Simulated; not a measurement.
**I³⁺ in [Kr] 4d10 5s2 5p2: an all-electron calculation**

Wanted: eigenvalues, radial structure and energy terms of the iodine ion I3+.

Method: scalar-relativistic Kohn-Sham, r2SCAN, spin-polarised, spherical densities, finite nucleus; open shells are filled with parallel spins first. Code: a radial shooting solver on a logarithmic mesh, Libxc functionals.

### Step 1. Starting point

```
element            : iodine (Z = 53)
charge             : +3
electrons          : 50
configuration      : [Kr] 4d10 5s2 5p2
nuclear rms radius : 4.75 fm
```

The outer shells:

I³⁺
```
[Kr] core
4d [↑↓][↑↓][↑↓][↑↓][↑↓]
5s [↑↓]
5p [↑ ][↑ ][  ]
```

### Step 2. The calculation

Settings of this run:

```text
Z 53
configuration [Kr] 4d10 5s2 5p2
relativity scalar-relativistic
functional r2scan,r2scan
spin polarised
nucleus finite rms 4.75 fm
c 137.035999084
```

Run with:

```sh
$ python run_ks.py task.json out
```

This one command runs every case of the session in turn.

What does the calculation give?

**Answer**, as computed:

```
                        quantity                   value
                    total energy     -7114.92365 hartree
exchange-correlation share of it                  2.54 %
                            −T/E                  1.0497
          highest occupied level       5p up, -35.536 eV
    most extended occupied level  5p up, <r> = 2.10 bohr
 radius at density 0.001 e/bohr³               3.64 bohr
    maxima of the radial density                       4
         ionisation energy, NIST         40.36 (exp.) eV
```

What this shows: 5 principal shells are occupied and 4 maxima appear in the radial density; where shells overlap, one shows as a shoulder or not at all. −T/E is 1.050: with relativity the kinetic term as defined here no longer equals −E. The top level binds by 35.536 eV, 88 % of the NIST ionisation energy of 40.36 eV; the potential of a semilocal functional falls off too fast, so its top eigenvalue is too shallow. Open shells are spherical and high-spin; term and fine-structure splittings are not resolved. Spin-orbit splitting is averaged out at the scalar-relativistic level.

**Sources of the measured values.**

NIST reports: ionisation energy of I³⁺ 40.357 ± 0.025 eV.

Run time: the run behind this took 0.19 s of wall time on one thread of Intel Xeon Platinum 8375C. The host was shared with other jobs.
